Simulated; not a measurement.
# ScGa3: a closer look at a trial structure, part 3 of 3

Aim: for this structure of ScGa3, compute bands, density of states and charges, tighten the relaxation, compute its phonons and repeat the electronic structure at other levels of theory.

DFT PBE, scalar-relativistic, plane waves, PAW.

## 6. Level of theory: LDA

input.yaml

```yaml
crystal:
  lattice:
    - [4.1192437638, 0.0, 0.0]
    - [0.0, 4.1192437638, 0.0]
    - [0.0, 0.0, 4.1192437638]
  atoms:
    - { symbol: Sc, position: [0.0, 0.0, 0.0] }
    - { symbol: Ga, position: [0.0, 0.5, 0.5] }
    - { symbol: Ga, position: [0.5, 0.0, 0.5] }
    - { symbol: Ga, position: [0.5, 0.5, 0.0] }
basis:
  ecutwfc: 420
kpoints:
  mp_grid: { grid: [12, 12, 12] }
  band_path:
    path:
      - [[0.0, 0.0, 0.0], [0.0, 0.5, 0.0], [0.5, 0.5, 0.0], [0.0, 0.0, 0.0], [0.5, 0.5, 0.5], [0.0, 0.5, 0.0]]
      - [[0.5, 0.5, 0.5], [0.5, 0.5, 0.0]]
    npoints: 14
hamiltonian:
  xc: lda
scf:
  occupations: { method: gaussian, width: 0.1 }
  n_extra_bands: 10
output:
  forces: true
  stress: true
  eigenvalues: true
  populations: true
  dos: { projected: true, de: 0.02, nscf_kmesh: { grid: [15, 15, 15] } }
  bader: true
  write_density: true
  write_potential: true
  elf: true
  volumetric_format: npy
```

Command:

```sh
dft run input.yaml --threads 1 --pin off --max-ram 2560MiB --backend cpu --events-out ev --progress --plain --runs-dir out
```

Log:

```text
Warning: RAYON_NUM_THREADS=1 ignored (pool sized by the plan → 1); use --threads N
scf.n_extra_bands = 10 over 25 filled bands (N_el = 50.0): the run solves 35 bands
Engine: dft, x86_64-unknown-linux-gnu
Pseudopotentials: kind: paw
Pseudopotential: Sc, paw, valence charge 11, recommended cutoff 420 eV (normal), Sc.paw
Pseudopotential: Ga, paw, valence charge 13, recommended cutoff 420 eV (normal), Ga.paw
Functional definition: SPW92
  exchange = slater_x
  correlation = pw_c
Crystal: 4 atoms, lattice volume = 69.896 Å³
Basis set: ecut = 420 eV, 1357 PW (Γ)
Bands: 35, of which v1, the nominal top of the filled ones, is band 25 counted from 1 (24 counted from 0)
Symmetry: 48 space group operations
Space group: Pm-3m (ITA 221), of the structure as read, at distance tolerance 4.1e-5 Å
k-points: 84 of 1728
Non-local potential: Sc, projectors of the file, l = 0: 3, l = 1: 2, l = 2: 3, l = 3: 1
Non-local potential: Ga, projectors of the file, l = 0: 2, l = 1: 2, l = 2: 3, l = 3: 1
PAW form: soft (Blöchl's): semilocal exchange-correlation on the pseudo side does not see the compensation charge
PAW frozen core: Sc, regenerated for the run's functional, and the local potential with it (the file was generated under x = pbe(κ = 0.804, μ = 0.2195149727645171), c = pbe(β = 0.06672455060314922))
PAW frozen core: Ga, regenerated for the run's functional, and the local potential with it (the file was generated under x = pbe(κ = 0.804, μ = 0.2195149727645171), c = pbe(β = 0.06672455060314922))
PAW one-centre angular grid: Sc, 590 points (default); XC on 64 Gauss nodes
PAW one-centre angular grid: Ga, 590 points (default); XC on 64 Gauss nodes
Initial density: superposition of atomic densities (neutral atoms: chi_scale 0, normalization atom), corrected by the library's trained network
Initial wavefunctions: pseudopotential atomic-orbital guess
Functional: x = slater, c = lda
SCF iter   1: F=—  HF=-13212.114540 eV  |F-HF|=—  |Δ(HF+E_count)|=         —  Δρ=6.13e-3  dr2=1.33e-2  ethr=1.77e-3  ⟨swp⟩=5.6  Hψ=12360  notcnv=0  defer=38
preconditioner: auto → Kerker (q_TF=auto, 2.580 Å⁻¹)  [metal: Δε(μ)=0.045 eV  Ē_g=17.668 eV  σ=0.100 eV  W_gap=0.25  n_scr=18 (ndim 8)  ℏωp=30.8 eV  f_vac=0.000  D(μ)=1.38/eV (n_scr^D=6)]
SCF iter   2: F=—  HF=-13212.111835 eV  |F-HF|=—  |Δ(HF+E_count)|=   2.70e-3  Δρ=3.09e-3  dr2=5.49e-3  ethr=2.67e-5  ⟨swp⟩=2.5  Hψ=5224  notcnv=0  defer=66
SCF iter   3: F=—  HF=-13212.110876 eV  |F-HF|=—  |Δ(HF+E_count)|=   9.59e-4  Δρ=1.43e-3  dr2=1.41e-3  ethr=1.10e-5  ⟨swp⟩=2.6  Hψ=4423  notcnv=0  defer=66
SCF iter   4: F=—  HF=-13212.110365 eV  |F-HF|=—  |Δ(HF+E_count)|=   5.10e-4  Δρ=3.63e-4  dr2=1.23e-4  ethr=2.82e-6  ⟨swp⟩=2.0  Hψ=4295  notcnv=0  defer=66
SCF iter   5: F=—  HF=-13212.110325 eV  |F-HF|=—  |Δ(HF+E_count)|=   4.05e-5  Δρ=1.59e-4  dr2=2.03e-5  ethr=2.45e-7  ⟨swp⟩=2.0  Hψ=4401  notcnv=0  defer=66
SCF iter   6: F=—  HF=-13212.110322 eV  |F-HF|=—  |Δ(HF+E_count)|=   3.22e-6  Δρ=3.51e-5  dr2=9.91e-7  ethr=4.07e-8  ⟨swp⟩=2.0  Hψ=3133  notcnv=0  defer=66
SCF iter   7: F=-13212.110321 eV  HF=-13212.110322 eV  |F-HF|=6.05e-9  |Δ(HF+E_count)|=   1.58e-7  Δρ=5.67e-6  dr2=2.28e-8  ethr=2.00e-10  ⟨swp⟩=9.4  Hψ=17879  notcnv=0
SCF 1 converged in 7 iterations: F = -13212.110321 eV  dr2 = 2.28e-8
NSCF: frozen V_eff on 86 k-points
NSCF: frozen V_eff on 120 k-points
SCF converged after 7 iterations
Free energy (F): -13212.110321 eV
Harris-Foulkes:  -13212.110322 eV  (|F-HF|=6.05e-9)
Internal energy: -13212.103556 eV  (E = F + TS)
E sigma→0 (E₀):  -13212.106939 eV
Entropy (-TS):   -0.006766 eV (-1.691 meV/atom)
Fermi energy:    11.269179 eV
--- Per-component energies (eV) ---
  E_band       = -198.336953
  E_kinetic    = 611.521494
  E_local      = -5914.649892  (includes V_loc(G=0)·N_el)
  E_nonlocal   = 1360.192535
  E_hartree    = 2700.096435
  E_xc         = -312.846965
  E_vxc        = -308.334245  (∫ρ·V_xc dr)
  E_paw        = -6641.550329  (= ΣΔE_a)
  E_vpaw       = -1347.258774  (= ΣTr[D̂ρ^β])
  E_aug_tail   = -0.000420  (compensation charges beyond the density's cutoff)
  E_ewald      = -5020.356777
  E_core_change = 5.490362  (= ΣΔE_core)
  E_smearing   = -0.006766  (= −TS)
  E_closure    = -0.000000  (closes the sum)
  Σ components = -13212.110321   (vs F -13212.110321, Δ=0.00e0)
--- Forces (eV/Å), atoms counted from 1 ---
  atom   1  Sc     0.00000000     0.00000000     0.00000000
  atom   2  Ga     0.00000000     0.00000000     0.00000000
  atom   3  Ga     0.00000000    -0.00000000     0.00000000
  atom   4  Ga     0.00000000     0.00000000    -0.00000000
  max |Σ_I F_I| component: 1.31e-28 eV/Å
--- Stress (GPa, compression-positive) ---
       -6.782263       0.000000       0.000000
        0.000000      -6.782263       0.000000
        0.000000       0.000000      -6.782263
  P = ⅓ Tr σ = -6.7823 GPa (-67.823 kbar)
--- Band table (eV; the first three rows and the last of 84) ---
  k-point 0: bands = ["-37.6166", "-16.5661", "-16.5661", "-16.5661", "-3.8870", "-3.8643", "-3.8643", "-3.8643", "-3.7349", "-3.7349", "-3.6097", "-3.6097", "-3.6097", "-3.5527", "-3.5527", "-3.4391", "-3.4304", "-3.4304", "-3.4304", "0.4634", "8.0505", "8.0505", "9.3885", "9.3885", "9.3885", "12.9455", "12.9455", "12.9455", "14.3337", "14.5537", "14.5537", "16.1478", "16.1478", "16.1478", "19.2750"]
  k-point 1: bands = ["-37.6165", "-16.5682", "-16.5661", "-16.5661", "-3.8813", "-3.8626", "-3.8579", "-3.8579", "-3.7330", "-3.7298", "-3.6113", "-3.6093", "-3.6093", "-3.5565", "-3.5526", "-3.4426", "-3.4383", "-3.4383", "-3.4304", "0.5268", "7.4845", "8.1032", "9.4098", "9.4098", "9.8459", "12.8922", "12.8922", "12.9518", "14.0927", "14.4725", "14.7171", "16.2359", "16.2359", "16.5041", "18.8967"]
  k-point 2: bands = ["-37.6163", "-16.5738", "-16.5659", "-16.5659", "-3.8651", "-3.8580", "-3.8393", "-3.8393", "-3.7278", "-3.7149", "-3.6156", "-3.6080", "-3.6080", "-3.5678", "-3.5523", "-3.4612", "-3.4612", "-3.4529", "-3.4304", "0.7159", "6.5130", "8.2615", "9.4669", "9.4669", "10.5378", "12.7775", "12.7775", "12.9694", "13.2354", "14.5338", "15.4943", "16.3531", "16.3531", "17.0510", "18.0574"]
  k-point 83: bands = ["-37.6133", "-16.5869", "-16.5869", "-16.5869", "-3.7905", "-3.7905", "-3.7905", "-3.7819", "-3.7138", "-3.7138", "-3.7138", "-3.6060", "-3.6060", "-3.6060", "-3.5694", "-3.5694", "-3.4480", "-3.4480", "-3.4480", "5.6063", "5.6063", "5.6063", "6.9129", "8.3111", "8.3111", "8.3111", "13.5307", "13.6882", "13.6882", "14.7834", "14.7834", "14.7834", "21.4140", "21.4140", "21.4140"]
--- Löwdin populations: 4 sites ---
  site symbol       q [e]
     0     Sc     10.3309
     1     Ga     13.2012
     2     Ga     13.2012
     3     Ga     13.2012
  spilling = 0.001309 (of n_electrons = 50.000000)
--- Bader charges: 4 sites ---
  site symbol  charge [e]  shift [e]
     0     Sc      1.2451     0.0001
     1     Ga     -0.4150     0.0000
     2     Ga     -0.4150     0.0000
     3     Ga     -0.4150     0.0000
  estimated error of the sums over rays = 1.8e-4 e
```

Run time: 35 s. Hardware: 1 thread of AMD EPYC 7R43 (Zen 3), shared host; peak memory 0.51 GiB.

By site:

```
atom  Löwdin electrons  Bader charge (e)  Bader volume (Å³)
 Sc1             10.33             +1.25               12.3
 Ga2             13.20             -0.41               19.2
 Ga3             13.20             -0.41               19.2
 Ga4             13.20             -0.41               19.2
```

From bands.tsv, the levels nearest the Fermi level at the path's corners, in eV from the Fermi level:

```
point  band 22  band 23  band 24  band 25  band 26  band 27  band 28  band 29
    Γ    -3.22    -1.88    -1.88    -1.88     1.68     1.68     1.68     3.06
    X    -1.60    -1.60    -1.44    -1.14     1.47     1.47     1.77     1.79
    M    -6.46    -4.25    -0.42    -0.42     1.34     2.03     2.18     2.18
    Γ    -3.22    -1.88    -1.88    -1.88     1.68     1.68     1.68     3.06
    R    -5.66    -4.36    -2.96    -2.96    -2.96     2.26     2.42     2.42
    X    -1.60    -1.60    -1.44    -1.14     1.47     1.47     1.77     1.79
    R    -5.66    -4.36    -2.96    -2.96    -2.96     2.26     2.42     2.42
    M    -6.46    -4.25    -0.42    -0.42     1.34     2.03     2.18     2.18
```

States per cell in windows of 1 eV, from dos.tsv and pdos.tsv (zero at the Fermi level):

| from | to | total | Sc 3d | Ga 4s | Ga 4p |
| --- | --- | --- | --- | --- | --- |
| -8 | -7 | 0.72 | 0.04 | 0.32 | 0.31 |
| -7 | -6 | 1.20 | 0.07 | 0.61 | 0.46 |
| -6 | -5 | 1.23 | 0.14 | 0.66 | 0.39 |
| -5 | -4 | 0.79 | 0.11 | 0.38 | 0.28 |
| -4 | -3 | 1.10 | 0.15 | 0.26 | 0.63 |
| -3 | -2 | 1.64 | 0.27 | 0.16 | 1.15 |
| -2 | -1 | 2.27 | 0.71 | 0.13 | 1.38 |
| -1 | 0 | 1.55 | 0.60 | 0.19 | 0.71 |
| 0 | 1 | 1.73 | 0.62 | 0.31 | 0.73 |
| 1 | 2 | 2.58 | 1.48 | 0.24 | 0.71 |
| 2 | 3 | 4.15 | 2.79 | 0.42 | 0.66 |
| 3 | 4 | 3.07 | 1.33 | 0.57 | 0.89 |
| 4 | 5 | 1.98 | 0.47 | 0.23 | 0.94 |

The solved bands begin to run out at 5.5 eV, so nothing above is shown.

A further 39 or so states lie below the table's range.

Density in a lattice plane of the grid's cell (edges 4.12 and 4.12 Å, at 0.000 of the third edge), which holds Sc and Ga.

Ten even steps from ' ' (0.10 e/Å³) to '@' (42.03 e/Å³):
```
......                                      ....
....                                          ..
                                                
                                                
                                                
                                                
                                                
                      ..::..                    
                    ::++**++::                  
                    --##@@##--                  
                    ::++**++::                  
                      ..::..                    
                                                
                                                
                                                
                                                
                                                
....                                          ..
......                                      ....
......                                      ....
```
Columns run along the first of these edges and rows up along the second, over one cell in 24 and 20 even steps from the bottom left corner. Atoms in the plane (fractional): Sc at (0.00, 0.00), Ga at (0.50, 0.50).

ELF in the same plane.

Values, 12 rows by 12 columns:
```
0.46 0.68 0.58 0.12 0.12 0.28 0.33 0.28 0.12 0.12 0.58 0.68
0.66 0.58 0.27 0.12 0.28 0.41 0.42 0.41 0.28 0.12 0.27 0.58
0.16 0.12 0.12 0.27 0.41 0.37 0.33 0.37 0.41 0.27 0.12 0.12
0.08 0.12 0.28 0.41 0.34 0.28 0.21 0.28 0.34 0.41 0.28 0.12
0.21 0.28 0.41 0.37 0.28 0.10 0.03 0.10 0.28 0.37 0.41 0.28
0.29 0.33 0.42 0.33 0.21 0.03 0.23 0.03 0.21 0.33 0.42 0.33
0.21 0.28 0.41 0.37 0.28 0.10 0.03 0.10 0.28 0.37 0.41 0.28
0.08 0.12 0.28 0.41 0.34 0.28 0.21 0.28 0.34 0.41 0.28 0.12
0.16 0.12 0.12 0.27 0.41 0.37 0.33 0.37 0.41 0.27 0.12 0.12
0.66 0.58 0.27 0.12 0.28 0.41 0.42 0.41 0.28 0.12 0.27 0.58
0.46 0.68 0.58 0.12 0.12 0.28 0.33 0.28 0.12 0.12 0.58 0.68
0.00 0.46 0.66 0.16 0.08 0.21 0.29 0.21 0.08 0.16 0.66 0.46
```
Columns run along the first of these edges and rows up along the second, over one cell in 12 and 12 even steps from the bottom left corner. Atoms in the plane (fractional): Sc at (0.00, 0.00), Ga at (0.50, 0.50).

Both are smooth fields of the valence electrons: close to the nuclei they are not physical.

## 7. Variant: hubbard.sites [{species: Sc, l: d, u_eff: 3.0}], hubbard.double_counting fll, eigensolver.kind davidson

input.yaml

```yaml
crystal:
  lattice:
    - [4.1192437638, 0.0, 0.0]
    - [0.0, 4.1192437638, 0.0]
    - [0.0, 0.0, 4.1192437638]
  atoms:
    - { symbol: Sc, position: [0.0, 0.0, 0.0] }
    - { symbol: Ga, position: [0.0, 0.5, 0.5] }
    - { symbol: Ga, position: [0.5, 0.0, 0.5] }
    - { symbol: Ga, position: [0.5, 0.5, 0.0] }
basis:
  ecutwfc: 420
kpoints:
  mp_grid: { grid: [12, 12, 12] }
hamiltonian:
  xc: lda
  hubbard: { sites: [{ species: Sc, l: d, u_eff: 3.0 }], double_counting: fll }
scf:
  occupations: { method: gaussian, width: 0.1 }
  eigensolver: { kind: davidson }
output:
  forces: true
  eigenvalues: true
  stress: true
```

Command:

```sh
dft run input.yaml --threads 1 --pin off --max-ram 2560MiB --backend cpu --events-out ev --progress --plain --runs-dir out
```

Log, cut to the lines that bear on the results:

```text
Warning: RAYON_NUM_THREADS=1 ignored (pool sized by the plan → 1); use --threads N
Sc: projections on atomic orbitals take those of the free atom [Ne] 3s2 3p6 3d1 4s2, of charge +0.00 (hamiltonian.pseudopotentials.projection_atoms); the dataset's partial waves leave at most 3.7e-7 of an orbital's norm unspanned inside its sphere
[...]
  atom   1  Sc    -0.00000000     0.00000000    -0.00000000
  atom   2  Ga     0.00000000     0.00000000     0.00000000
  atom   3  Ga    -0.00000000    -0.00000000    -0.00000000
  atom   4  Ga     0.00000000    -0.00000000     0.00000000
[...]
--- Stress (GPa, compression-positive) ---
       -4.030422       0.000000       0.000000
        0.000000      -4.030422       0.000000
       -0.000000       0.000000      -4.030422
  P = ⅓ Tr σ = -4.0304 GPa (-40.304 kbar)
--- Band table (eV; the first three rows and the last of 84) ---
[...]
Occupation matrices written to <dir>
```

It took 16 s on 1 thread of AMD EPYC 7R43 (Zen 3), shared host; peak memory 0.56 GiB.

| run | ending | energy change | pressure (GPa) | gap (eV) | force (eV/Å) | cycles | time |
| --- | --- | --- | --- | --- | --- | --- | --- |
| step 6 | converged | 0 | -6.8 | 0.00 | 0.00 | 7 | 35 s |
| variant | converged | +599.8 meV/atom (U changed: no physical gain or loss) | -4.0 | 0.00 | 0.00 | 9 | 16 s |

Changing the Hubbard U and solver moves the energy by +599.8 meV/atom, and the pressure goes from -6.8 to -4.0 GPa. The U term adds an energy of its own, so the shift says nothing about which run is better.

## 8. The levels side by side

```
level  gap (eV)  pressure (GPa)  CPU time  against the first
  PBE      0.00             0.0      32 s                × 1
  LDA      0.00            -6.8      35 s              × 1.1
```

All at the geometry relaxed with the first.

## 9. Results

What follows sums up all 3 parts.

```
                       quantity                   value
                            gap            none (metal)
      states at the Fermi level    2.03 per eV per cell
                  Bader charges    Sc +1.31, Ga -0.44 e
highest frequency on the q mesh                247 cm⁻¹
              zero-point energy           26.5 meV/atom
             S and C_V at 300 K  4.41 and 2.87 k_B/atom
                      gap (LDA)            none (metal)
states at the Fermi level (LDA)    2.02 per eV per cell
            Bader charges (LDA)    Sc +1.25, Ga -0.41 e
```

In words: Bands cross the Fermi level: a metal at this level of theory. Of the projected weight within 0.25 eV of the Fermi level, the largest part is Ga 4p (44 %) and Sc 3d (35 %). Charge transfer between the atoms is strong (Bader charges up to 1.3 e). On the 2×2×2 q mesh all modes are real. The q mesh is coarse, so values between its points are rough. At 300 K the heat capacity has reached 96 % of the Dulong–Petit value, so most modes are already excited. All levels find a metal. At this fixed cell LDA gives -6.8 GPa, so it would relax to a smaller volume. For a metal these values are sensitive to the k mesh. A measured lattice constant a of ScGa3 is 4.0919 Å (powder; “Type-I superconductivity in ScGa3 and LuGa3 single crystals”, 2012, arxiv:1205.6836); the calculated 4.122 Å misses it by +0.7 %. That is the cell relaxed with PBE. The calculation is for a static lattice.
